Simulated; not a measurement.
# InGaAs₂: a line through a two-coordinate scan

Aim: follow the energy of InGaAs₂ (R3m, No. 160; 4 atoms in the cell) along one coordinate, lattice constant c, with the other held at lattice constant a (and b) = 4.361 Å.

Method: DFT PBEsol, scalar-relativistic, plane waves, PAW.

5 further runs of the same task are left out: 1 that didn't finish, 4 set aside as unsound or not needed. Runs told in other sessions of the task aren't counted.

## Step 1: The starting structure

It takes space group R3m (No. 160, trigonal). Conventional cell: a = 4.153 Å, b = 4.153 Å, c = 20.426 Å, α = 90.00°, β = 90.00°, γ = 120.00°. In (site symmetry 3m) has 4 As at 2.59 to 2.63 Å in its first shell of neighbours. Ga (site symmetry 3m) has 4 As at 2.45 to 2.51 Å in its first shell of neighbours. Around As (site symmetry 3m) lie 1 Ga at 2.45 Å and 3 In at 2.59 Å. As (site symmetry 3m) is surrounded by 3 Ga at 2.51 Å and 1 In at 2.63 Å.

Structure file:

```xyz
4
Lattice="2.0766 1.1989 6.8086 -2.0766 1.1989 6.8086 0.0000 -2.3979 6.8086" Properties=species:S:1:pos:R:3 pbc="T T T"
In    0.0000    0.0000   12.7528
Ga    0.0000    0.0000    2.5530
As    0.0000    0.0000    0.1076
As    0.0000    0.0000   10.1187
```

It goes back to an entry of the Materials Project, which need not be the stable form.

It is the result of an earlier relaxation at this level (volume 25.43 Å³/atom; gap on the mesh: none (metal)).

## Step 2: What is varied

The energy is mapped over the lattice constants a and c of the conventional cell.

- lattice constant a (and b): 5 values from 3.946 to 4.361 Å
- lattice constant c: 5 values from 17.97 to 22.88 Å

Nothing else is relaxed (fractional coordinates fixed). Energies count from the relaxed crystal. Points are written as (first, second).

## Step 3: Grid point (4.361 Å, 17.97 Å)

Contents of input.yaml:

```yaml
crystal:
  lattice:
    - [2.18045, 1.2588833945, 5.9915333333]
    - [-2.18045, 1.2588833945, 5.9915333333]
    - [0.0, -2.5177667889, 5.9915333333]
  atoms:
    - { symbol: In, position: [0.6243506465, 0.6243506465, 0.6243506465] }
    - { symbol: Ga, position: [0.1249907377, 0.1249907377, 0.1249907377] }
    - { symbol: As, position: [0.0052661235, 0.0052661235, 0.0052661235] }
    - { symbol: As, position: [0.4953934923, 0.4953934923, 0.4953934923] }
basis:
  ecutwfc: 420
kpoints:
  mp_grid: { grid: [12, 12, 12] }
hamiltonian:
  xc: pbesol
  pseudopotentials: { kind: paw, paw: { folder: soft_1 } }
scf:
  occupations: { method: gaussian, width: 0.15 }
output:
  forces: true
  stress: true
  eigenvalues: true
```

Run with:

```bash
$ dft run input.yaml --threads 2 --pin off --max-ram 4096MiB --backend cpu --events-out ev --progress --plain --runs-dir out
```

The program printed, shortened:

```text
Warning: <dir> the record states the generating functional pbe (its physics header spells it `PBE`), which answers neither for hamiltonian.xc's functional nor for the pbesol family's — results may be inconsistent (PPs are generated against a specific XC)
[...]
Warning: RAYON_NUM_THREADS=2 ignored (pool sized by the plan → 2); use --threads N
[...]
Pseudopotentials: kind: paw
Pseudopotential: In, paw, valence charge 13, recommended cutoff 420 eV (normal), <dir>
Pseudopotential: Ga, paw, valence charge 13, recommended cutoff 420 eV (normal), <dir>
Pseudopotential: As, paw, valence charge 15, recommended cutoff 420 eV (normal), <dir>
Functional definition: PBEsol
[...]
Crystal: 4 atoms, lattice volume = 98.678 Å³
Basis set: ecut = 420 eV, 1941 PW (Γ), FFT grids on a1−a3, a2−a3, a3, exchange–correlation on 60×60×90 points (8 copies of the dense FFT grid, shifted against one another)
Bands: 34, of which v1, the nominal top of the filled ones, is band 28 counted from 1 (27 counted from 0)
Symmetry: 6 space group operations
Space group: R3m (ITA 160), of the structure as read, at distance tolerance 4.6e-5 Å
k-points: 189 of 1728 (time reversal used)
[...]
SCF iter   1: F=—  HF=-18894.793747 eV  |F-HF|=—  |Δ(HF+E_count)|=         —  Δρ=3.63e-2  dr2=9.72e-1  ethr=3.10e-3  ⟨swp⟩=6.0  Hψ=26503  notcnv=0
[...]
SCF iter  12: F=-18894.536081 eV  HF=-18894.536081 eV  |F-HF|=1.21e-8  |Δ(HF+E_count)|=   7.26e-8  Δρ=5.09e-6  dr2=6.13e-8  ethr=1.79e-10  ⟨swp⟩=10.8  Hψ=30201  notcnv=0
[...]
SCF converged after 12 iterations
Free energy (F): -18894.536081 eV
[...]
E sigma→0 (E₀):  -18894.535490 eV
Entropy (-TS):   -0.001183 eV (-0.296 meV/atom)
Fermi energy:    7.919098 eV
[...]
--- Forces (eV/Å), atoms counted from 1 ---
  atom   1  In    -0.00000000     0.00000000     3.14108236
  atom   2  Ga    -0.00000000     0.00000000     3.16230727
  atom   3  As     0.00000000    -0.00000000    -3.22901518
  atom   4  As     0.00000000    -0.00000000    -3.07440904
[...]
--- Stress (GPa, compression-positive) ---
       -4.659348       0.000000      -0.000000
        0.000000      -4.659348       0.000000
       -0.000000       0.000000      28.187724
  P = ⅓ Tr σ = 6.2897 GPa (62.897 kbar)
--- Band table (eV; the first three rows and the last of 189) ---
[...]
```

Run time: 75 s. Hardware: 2 threads of Arm Neoverse N1, shared host; peak memory 0.69 GiB.

On the map this point reads 279 meV/atom.

## Step 4: The run at (4.361 Å, 19.20 Å)

input.yaml: that of step 3 with these lines changed.

```diff
@@ -2,5 +2,5 @@
   lattice:
-    - [2.18045, 1.2588833945, 5.9915333333]
-    - [-2.18045, 1.2588833945, 5.9915333333]
-    - [0.0, -2.5177667889, 5.9915333333]
+    - [2.18045, 1.2588833945, 6.4000333333]
+    - [-2.18045, 1.2588833945, 6.4000333333]
+    - [0.0, -2.5177667889, 6.4000333333]
   atoms:
```

Run with:

```bash
$ dft run input.yaml --threads 2 --pin off --max-ram 4096MiB --backend cpu --events-out ev --progress --plain --runs-dir out
```

The program printed, shortened:

```text
Warning: <dir> the record states the generating functional pbe (its physics header spells it `PBE`), which answers neither for hamiltonian.xc's functional nor for the pbesol family's — results may be inconsistent (PPs are generated against a specific XC)
[...]
Warning: RAYON_NUM_THREADS=2 ignored (pool sized by the plan → 2); use --threads N
[...]
[... 5 set-up lines as earlier in the session ...]
[...]
Crystal: 4 atoms, lattice volume = 105.406 Å³
Basis set: ecut = 420 eV, 2103 PW (Γ), FFT grids on a1−a3, a2−a3, a3, exchange–correlation on 60×60×96 points (8 copies of the dense FFT grid, shifted against one another)
Bands: 34, of which v1, the nominal top of the filled ones, is band 28 counted from 1 (27 counted from 0)
[... 1 set-up line as earlier in the session ...]
Space group: R3m (ITA 160), of the structure as read, at distance tolerance 4.7e-5 Å
k-points: 189 of 1728 (time reversal used)
[...]
SCF iter   1: F=—  HF=-18895.502721 eV  |F-HF|=—  |Δ(HF+E_count)|=         —  Δρ=3.39e-2  dr2=8.37e-1  ethr=3.10e-3  ⟨swp⟩=5.8  Hψ=26802  notcnv=0
[...]
SCF iter  12: F=-18895.287395 eV  HF=-18895.287395 eV  |F-HF|=2.54e-8  |Δ(HF+E_count)|=   6.71e-8  Δρ=5.76e-6  dr2=5.61e-8  ethr=1.79e-10  ⟨swp⟩=9.5  Hψ=30548  notcnv=0
[...]
SCF converged after 12 iterations
Free energy (F): -18895.287395 eV
[...]
E sigma→0 (E₀):  -18895.286852 eV
Entropy (-TS):   -0.001084 eV (-0.271 meV/atom)
Fermi energy:    7.107597 eV
[...]
--- Forces (eV/Å), atoms counted from 1 ---
  atom   1  In     0.00000000     0.00000000     1.29309628
  atom   2  Ga     0.00000000     0.00000000     1.19694732
  atom   3  As     0.00000000    -0.00000000    -1.32911589
  atom   4  As     0.00000000    -0.00000000    -1.16096753
[...]
--- Stress (GPa, compression-positive) ---
       -5.558798       0.000000      -0.000000
        0.000000      -5.558798       0.000000
       -0.000000       0.000000       9.309322
  P = ⅓ Tr σ = -0.6028 GPa (-6.028 kbar)
--- Band table (eV; the first three rows and the last of 189) ---
[...]
```

Run time: 79 s. Hardware: 2 threads of Arm Neoverse N1, shared host; peak memory 0.72 GiB.

Energy on the map's scale: 91 meV/atom.

## Step 5: Point (4.361 Å, 20.43 Å)

input.yaml: that of step 4 with these lines changed.

```diff
@@ -2,5 +2,5 @@
   lattice:
-    - [2.18045, 1.2588833945, 6.4000333333]
-    - [-2.18045, 1.2588833945, 6.4000333333]
-    - [0.0, -2.5177667889, 6.4000333333]
+    - [2.18045, 1.2588833945, 6.8085588006]
+    - [-2.18045, 1.2588833945, 6.8085588006]
+    - [0.0, -2.5177667889, 6.8085588006]
   atoms:
```

Run with:

```bash
$ dft run input.yaml --threads 2 --pin off --max-ram 4096MiB --backend cpu --events-out ev --progress --plain --runs-dir out
```

The program printed, shortened:

```text
Warning: <dir> the record states the generating functional pbe (its physics header spells it `PBE`), which answers neither for hamiltonian.xc's functional nor for the pbesol family's — results may be inconsistent (PPs are generated against a specific XC)
[...]
Warning: RAYON_NUM_THREADS=2 ignored (pool sized by the plan → 2); use --threads N
[...]
[... 5 set-up lines as earlier in the session ...]
[...]
Crystal: 4 atoms, lattice volume = 112.134 Å³
Basis set: ecut = 420 eV, 2189 PW (Γ), FFT grids on a1−a3, a2−a3, a3, exchange–correlation on 60×60×100 points (8 copies of the dense FFT grid, shifted against one another)
Bands: 34, of which v1, the nominal top of the filled ones, is band 28 counted from 1 (27 counted from 0)
[... 1 set-up line as earlier in the session ...]
Space group: R3m (ITA 160), of the structure as read, at distance tolerance 4.8e-5 Å
k-points: 189 of 1728 (time reversal used)
[...]
SCF iter   1: F=—  HF=-18895.626047 eV  |F-HF|=—  |Δ(HF+E_count)|=         —  Δρ=3.22e-2  dr2=7.72e-1  ethr=3.10e-3  ⟨swp⟩=5.7  Hψ=25634  notcnv=0
[...]
SCF iter  12: F=-18895.430997 eV  HF=-18895.430997 eV  |F-HF|=1.02e-8  |Δ(HF+E_count)|=   1.47e-7  Δρ=5.39e-6  dr2=3.92e-8  ethr=1.79e-10  ⟨swp⟩=9.4  Hψ=30086  notcnv=0
[...]
SCF converged after 12 iterations
Free energy (F): -18895.430997 eV
[...]
E sigma→0 (E₀):  -18895.430412 eV
Entropy (-TS):   -0.001170 eV (-0.293 meV/atom)
Fermi energy:    6.389132 eV
[...]
--- Forces (eV/Å), atoms counted from 1 ---
  atom   1  In     0.00000000     0.00000000     0.41998298
  atom   2  Ga     0.00000000     0.00000000     0.22045277
  atom   3  As     0.00000000    -0.00000000    -0.40683976
  atom   4  As     0.00000000    -0.00000000    -0.23358438
[...]
--- Stress (GPa, compression-positive) ---
       -6.041202       0.000000       0.000000
        0.000000      -6.041202       0.000000
        0.000000       0.000000      -1.425598
  P = ⅓ Tr σ = -4.5027 GPa (-45.027 kbar)
--- Band table (eV; the first three rows and the last of 189) ---
[...]
```

Run time: 82 s. Hardware: 2 threads of Arm Neoverse N1, shared host; peak memory 0.75 GiB.

Energy on the map's scale: 55 meV/atom.

## Step 6: The run at (4.361 Å, 21.65 Å)

input.yaml: that of step 5 with these lines changed.

```diff
@@ -2,5 +2,5 @@
   lattice:
-    - [2.18045, 1.2588833945, 6.8085588006]
-    - [-2.18045, 1.2588833945, 6.8085588006]
-    - [0.0, -2.5177667889, 6.8085588006]
+    - [2.18045, 1.2588833945, 7.2170666667]
+    - [-2.18045, 1.2588833945, 7.2170666667]
+    - [0.0, -2.5177667889, 7.2170666667]
   atoms:
```

Run with:

```bash
$ dft run input.yaml --threads 2 --pin off --max-ram 4096MiB --backend cpu --events-out ev --progress --plain --runs-dir out
```

The program printed, shortened:

```text
Warning: <dir> the record states the generating functional pbe (its physics header spells it `PBE`), which answers neither for hamiltonian.xc's functional nor for the pbesol family's — results may be inconsistent (PPs are generated against a specific XC)
[...]
Warning: RAYON_NUM_THREADS=2 ignored (pool sized by the plan → 2); use --threads N
[...]
[... 5 set-up lines as earlier in the session ...]
[...]
Crystal: 4 atoms, lattice volume = 118.862 Å³
Basis set: ecut = 420 eV, 2347 PW (Γ), FFT grids on a1−a3, a2−a3, a3, exchange–correlation on 60×60×108 points (8 copies of the dense FFT grid, shifted against one another)
Bands: 34, of which v1, the nominal top of the filled ones, is band 28 counted from 1 (27 counted from 0)
[... 1 set-up line as earlier in the session ...]
Space group: R3m (ITA 160), of the structure as read, at distance tolerance 4.9e-5 Å
k-points: 189 of 1728 (time reversal used)
[...]
SCF iter   1: F=—  HF=-18895.424314 eV  |F-HF|=—  |Δ(HF+E_count)|=         —  Δρ=3.04e-2  dr2=7.42e-1  ethr=3.10e-3  ⟨swp⟩=5.6  Hψ=25031  notcnv=0
[...]
SCF iter  12: F=-18895.236378 eV  HF=-18895.236378 eV  |F-HF|=1.21e-8  |Δ(HF+E_count)|=   9.80e-8  Δρ=2.87e-6  dr2=2.04e-8  ethr=1.79e-10  ⟨swp⟩=9.5  Hψ=29416  notcnv=0
[...]
SCF converged after 12 iterations
Free energy (F): -18895.236378 eV
[...]
E sigma→0 (E₀):  -18895.235687 eV
Entropy (-TS):   -0.001382 eV (-0.346 meV/atom)
Fermi energy:    5.764015 eV
[...]
--- Forces (eV/Å), atoms counted from 1 ---
  atom   1  In     0.00000000     0.00000000     0.11728593
  atom   2  Ga     0.00000000    -0.00000000    -0.16042110
  atom   3  As     0.00000000    -0.00000000    -0.07192843
  atom   4  As    -0.00000000     0.00000000     0.11504336
[...]
--- Stress (GPa, compression-positive) ---
       -6.294599       0.000000       0.000000
        0.000000      -6.294599      -0.000000
        0.000000      -0.000000      -7.212373
  P = ⅓ Tr σ = -6.6005 GPa (-66.005 kbar)
--- Band table (eV; the first three rows and the last of 189) ---
[...]
```

It took 85 s on 2 threads of Arm Neoverse N1, shared host; peak memory 0.77 GiB.

On the map this point reads 104 meV/atom.

## Step 7: The run at (4.361 Å, 22.88 Å)

input.yaml: that of step 6 with these lines changed.

```diff
@@ -2,5 +2,5 @@
   lattice:
-    - [2.18045, 1.2588833945, 7.2170666667]
-    - [-2.18045, 1.2588833945, 7.2170666667]
-    - [0.0, -2.5177667889, 7.2170666667]
+    - [2.18045, 1.2588833945, 7.6256]
+    - [-2.18045, 1.2588833945, 7.6256]
+    - [0.0, -2.5177667889, 7.6256]
   atoms:
```

Run with:

```bash
$ dft run input.yaml --threads 2 --pin off --max-ram 4096MiB --backend cpu --events-out ev --progress --plain --runs-dir out
```

The program printed, shortened:

```text
Warning: <dir> the record states the generating functional pbe (its physics header spells it `PBE`), which answers neither for hamiltonian.xc's functional nor for the pbesol family's — results may be inconsistent (PPs are generated against a specific XC)
[...]
Warning: RAYON_NUM_THREADS=2 ignored (pool sized by the plan → 2); use --threads N
[...]
[... 5 set-up lines as earlier in the session ...]
[...]
Crystal: 4 atoms, lattice volume = 125.591 Å³
Basis set: ecut = 420 eV, 2461 PW (Γ), FFT grids on a1−a3, a2−a3, a3, exchange–correlation on 60×60×108 points (8 copies of the dense FFT grid, shifted against one another)
Bands: 34, of which v1, the nominal top of the filled ones, is band 28 counted from 1 (27 counted from 0)
[... 1 set-up line as earlier in the session ...]
Space group: R3m (ITA 160), of the structure as read, at distance tolerance 5.0e-5 Å
k-points: 189 of 1728 (time reversal used)
[...]
SCF iter   1: F=—  HF=-18895.056505 eV  |F-HF|=—  |Δ(HF+E_count)|=         —  Δρ=2.88e-2  dr2=7.39e-1  ethr=3.10e-3  ⟨swp⟩=5.7  Hψ=25025  notcnv=0
[...]
SCF iter  12: F=-18894.866603 eV  HF=-18894.866603 eV  |F-HF|=6.63e-9  |Δ(HF+E_count)|=   1.53e-7  Δρ=4.47e-6  dr2=5.16e-8  ethr=1.79e-10  ⟨swp⟩=8.6  Hψ=30651  notcnv=0
[...]
SCF converged after 12 iterations
Free energy (F): -18894.866603 eV
[...]
E sigma→0 (E₀):  -18894.865381 eV
Entropy (-TS):   -0.002445 eV (-0.611 meV/atom)
Fermi energy:    5.211738 eV
[...]
--- Forces (eV/Å), atoms counted from 1 ---
  atom   1  In    -0.00000000     0.00000000     0.14281437
  atom   2  Ga     0.00000000    -0.00000000    -0.18332794
  atom   3  As     0.00000000    -0.00000000    -0.08361625
  atom   4  As    -0.00000000     0.00000000     0.12409318
[...]
--- Stress (GPa, compression-positive) ---
       -6.415752       0.000000       0.000000
        0.000000      -6.415752      -0.000000
        0.000000      -0.000000     -10.019636
  P = ⅓ Tr σ = -7.6170 GPa (-76.170 kbar)
--- Band table (eV; the first three rows and the last of 189) ---
[...]
```

It took 93 s on 2 threads of Arm Neoverse N1, shared host; peak memory 0.79 GiB.

That is 196 meV/atom from the zero.

## Step 8: Results

```
lattice constant c (Å)  step  energy (meV/atom)  slope (meV/atom per Å)  pressure (GPa)  band gap on the k-mesh (eV)  largest force on an atom (eV/Å)
                 17.97     3                279                    −241             6.3                        0.000                             3.23
                 19.20     4                 91                     −80            −0.6                        0.092                             1.33
                 20.43     5                 55                      12            −4.5                        0.000                             0.42
                 21.65     6                104                      62            −6.6                        0.000                             0.16
                 22.88     7                196                      86            −7.6                        0.000                             0.18
```

Energies count from the relaxed crystal. Slopes come from the forces (and the stress, where the cell changes), not from differences of energies.

What this shows: Of the points computed the energy is lowest at 20.43 Å, 55 meV/atom from the zero. A fit to energies and slopes at the lowest point and its two neighbours puts the minimum at 20.217 Å, with a curvature of about 61 meV/atom per Å². The well is lopsided: two grid steps out, the energy rises by 224 meV/atom towards smaller values and 141 meV/atom towards larger ones. The highest point computed, at 17.97 Å, lies 224 meV/atom above the lowest. The gap on the mesh reads zero on part of the line; semilocal functionals close small gaps early. This is one cut through a surface in two coordinates; the map's lowest point lies off it. With the other coordinates free, the energies away from the reference would be the same or lower. The gap on the mesh closes on part of the grid.

Spin-orbit coupling is left out, though the cell holds In; it can move the gap. Counted by bands, a gap of 0.04 eV stays open on the mesh in one run that reads as metallic: the smearing reaches across it.
